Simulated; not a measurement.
# C₂H₇AlFN: single points with varied inputs, part 2 of 2

Gaussian basis; the settings change from run to run. The steps go on from the part before.

## 9. B2PLYP/def2-mTZVPP

This run has unrestricted orbitals, atoms shaken by 0.03 Å, finite nuclei, the search for lower states set to full.

in.yaml reads:

```yaml
crystal:
  periodic: [false, false, false]
  atoms:
    - {symbol: C, position_ang: [-0.566275, 0.687086, 1.271662]}
    - {symbol: C, position_ang: [0.555149, 0.985023, 0.347877]}
    - {symbol: Al, position_ang: [0.687921, -0.331696, -1.083683]}
    - {symbol: N, position_ang: [-0.294200, -1.778327, -1.211495]}
    - {symbol: F, position_ang: [1.865532, -0.113615, -2.213312]}
    - {symbol: H, position_ang: [-0.639929, 1.459443, 2.053386]}
    - {symbol: H, position_ang: [-0.505938, -0.246016, 1.878826]}
    - {symbol: H, position_ang: [-1.529460, 0.680306, 0.788347]}
    - {symbol: H, position_ang: [1.504596, 1.070073, 0.844758]}
    - {symbol: H, position_ang: [0.390900, 2.019709, -0.181782]}
    - {symbol: H, position_ang: [-0.279880, -2.469300, -1.965855]}
    - {symbol: H, position_ang: [-1.099287, -1.967560, -0.595735]}
basis:
  gaussian: {orbitals: def2-mTZVPP, nuclear_model: gaussian}
magnetization: {spin_polarized: true, initial_magnetization: 0}
hamiltonian: {xc: {name: B2PLYP}}
scf: {lower_state_search: full}
output: {forces: true}
```

Command:

```sh
> dft run in.yaml --threads 4 --pin off --events-out ev --progress --plain --max-ram 10444MiB
```

The log of the run (excerpt; [...] marks lines left out):

```text
Functional definition: B2PLYP
  name "B2PLYP"
  cite "Grimme, J. Chem. Phys. 124, 034108 (2006) doi:10.1063/1.2148954"
  cite "Becke, Phys. Rev. A 38, 3098 (1988) doi:10.1103/PhysRevA.38.3098"
  cite "Lee, Yang & Parr, Phys. Rev. B 37, 785 (1988) doi:10.1103/PhysRevB.37.785"
[...]
1307 factors; integrals over basis functions are off by at most 1.1e-3 eV
[...]
mean field -12982.08385477 eV, -477.0827820903 hartree, gradient 2.9e-6 eV, S^2 0.000000; 0 other end points of the search recorded, 0 dependent functions left out
9 core orbitals not correlated: weight in the atoms' cores, before any rotation towards them, 1.000 or more for the frozen orbitals, at most 0.000 for the correlated occupied ones
reference -12982.08402196 eV, -477.0827882345 hartree; 15, 15 occupied and 119, 119 virtual orbitals, 1307 factors
second order -25.53578059 eV of doubles, -0.00000000 eV of singles
[...]
Atom 2 at     0.687921    -0.331696    -1.083683 Å, force     0.182795     0.275633     0.346113 eV/Å
Atom 3 at    -0.294200    -1.778327    -1.211495 Å, force    -1.166022    -0.950037     0.086916 eV/Å
Atom 4 at     1.865532    -0.113615    -2.213312 Å, force     0.476964     0.028060    -0.581581 eV/Å
Atom 5 at    -0.639929     1.459443     2.053386 Å, force    -0.103227    -0.033040    -0.161443 eV/Å
Atom 6 at    -0.505938    -0.246016     1.878826 Å, force     0.279096     0.320581    -0.764833 eV/Å
Atom 7 at    -1.529460     0.680306     0.788347 Å, force    -0.385160    -0.081304    -0.314740 eV/Å
Atom 8 at     1.504596     1.070073     0.844758 Å, force     0.474395     0.089476     0.338290 eV/Å
Atom 9 at     0.390900     2.019709    -0.181782 Å, force     0.278949    -1.747878     1.017424 eV/Å
Atom 10 at    -0.279880    -2.469300    -1.965855 Å, force     0.044153     0.468889     0.473971 eV/Å
Atom 11 at    -1.099287    -1.967560    -0.595735 Å, force     0.754645     0.127803    -0.556676 eV/Å
Dipole moment:    -0.393077    -0.124513     0.238577 e Å
```

Wall time 7.5 s (4 threads of Arm Neoverse V2, shared host); peak memory 0.86 GiB.

Largest force 2.633 eV/Å, dipole 2.29 D, ⟨S²⟩ 0.000.

## 10. PBEsol/def2-SVPD

Options: multiplicity 3.

in.yaml reads:

```yaml
crystal:
  periodic: [false, false, false]
  atoms:
    - {symbol: C, position_ang: [-0.605000, 0.715757, 1.318204]}
    - {symbol: C, position_ang: [0.529189, 0.985185, 0.328302]}
    - {symbol: Al, position_ang: [0.722460, -0.342383, -1.082101]}
    - {symbol: N, position_ang: [-0.319475, -1.755809, -1.223376]}
    - {symbol: F, position_ang: [1.907054, -0.181243, -2.227693]}
    - {symbol: H, position_ang: [-0.668970, 1.490004, 2.088371]}
    - {symbol: H, position_ang: [-0.473886, -0.239568, 1.833921]}
    - {symbol: H, position_ang: [-1.577432, 0.678401, 0.819426]}
    - {symbol: H, position_ang: [1.486828, 1.060486, 0.857631]}
    - {symbol: H, position_ang: [0.397430, 1.966253, -0.144001]}
    - {symbol: H, position_ang: [-0.245762, -2.459627, -1.939532]}
    - {symbol: H, position_ang: [-1.075335, -1.972555, -0.595052]}
basis:
  gaussian: {orbitals: def2-SVPD}
magnetization: {spin_polarized: true, initial_magnetization: 2}
hamiltonian: {xc: {name: PBEsol}}
```

Same command.

The log of the run:

```text
Functional definition: PBEsol
  name "PBEsol"
  cite "Perdew et al., Phys. Rev. Lett. 100, 136406 (2008) doi:10.1103/PhysRevLett.100.136406"
  cite "Perdew, Burke & Ernzerhof, Phys. Rev. Lett. 77, 3865 (1996) doi:10.1103/PhysRevLett.77.3865"
  parent pbesol
  exchange = pbesol_x
  correlation = pbesol_c
1375 factors; their error is unknown
mean field evaluation 1: about -12919.7051 eV, gradient 5.7e1 eV
mean field evaluation 2: about -12846.6632 eV, gradient 1.2e2 eV
mean field evaluation 4: about -12928.6293 eV, gradient 3.5e1 eV
mean field evaluation 8: about -12933.2848 eV, gradient 1.7e1 eV
mean field evaluation 16: about -12935.8337 eV, gradient 5.2e-1 eV
mean field evaluation 32: about -12926.6469 eV, gradient 3.2e1 eV
mean field evaluation 64: about -12935.7864 eV, gradient 6.5e-3 eV
mean field -12935.78656549 eV, -475.3813880908 hartree, gradient 2.6e-5 eV, S^2 2.002525; 8 other end points of the search recorded, 0 dependent functions left out
reference -12935.78663898 eV, -475.3813907915 hartree; 25, 23 occupied and 138, 140 virtual orbitals, 1375 factors
Total energy: -12935.78663898 eV, -475.3813907915 hartree
```

It took 10 s on 4 threads of Arm Neoverse V2, shared host; peak memory 0.49 GiB.

⟨S²⟩ 2.003.

## 11. The runs in one table

| level | charge | multiplicity | geometry | functions | energy (eV) | time |
| --- | --- | --- | --- | --- | --- | --- |
| revPBE0/def2-mTZVP | 0 | 1 | shaken | 119 | -12990.654 | 1.3 s |
| PBE-QIDH/6-31G | 0 | 1 | relaxed, point charge | 63 | -12975.304 | 1.8 s |
| B2PLYP/x2c-TZVPPall | 0 | 3 | scaled | 264 | -12981.435 | 29 s |
| CAM-B3LYP/def2-TZVPD | 1 | 2 | relaxed | 257 | -12986.263 | 46 s |
| B2PLYP/ANO-RCC-VTZP | -1 | 2 | relaxed | 252 | -13006.485 | 29 s |
| RPBE/def2-TZVPD | 0 | 1 | relaxed | 257 | -12998.667 | 14 s |
| PBEsol/def2-TZVPD | 0 | 1 | relaxed | 257 | -12965.006 | 1.4 s |
| B2PLYP/def2-mTZVPP | 0 | 1 | shaken | 143 | -12988.979 | 7.5 s |
| PBEsol/def2-SVPD | 0 | 3 | relaxed | 163 | -12935.787 | 10 s |

## 12. Results

This closing draws on all 2 parts.

| quantity | value |
| --- | --- |
| runs | 9 |
| quickest | revPBE0/def2-mTZVP, 1.3 s |
| slowest | CAM-B3LYP/def2-TZVPD, 46 s |
| spread of total energies, same state and geometry | 33.7 eV |
| dipole, same state and geometry | 2.09 to 2.16 D |

**Reading.** CAM-B3LYP/def2-TZVPD took 35 times as long as revPBE0/def2-mTZVP. The jobs differ in tasks and options as well as level. Total energies at one charge and spin differ by 34 eV between levels, so only differences within one level mean anything. Some of these runs are scalar-relativistic and others not, which shifts the totals of all-electron atoms past neon by eV; core potentials, where a basis has them, take the core out of the total altogether. At the PBE0-D4/def2-TZVP geometry and in the same state, runs without warnings or point charges leave forces up to 0.78 eV/Å (RPBE/def2-TZVPD), against 18.0 eV/Å where the atoms were moved.
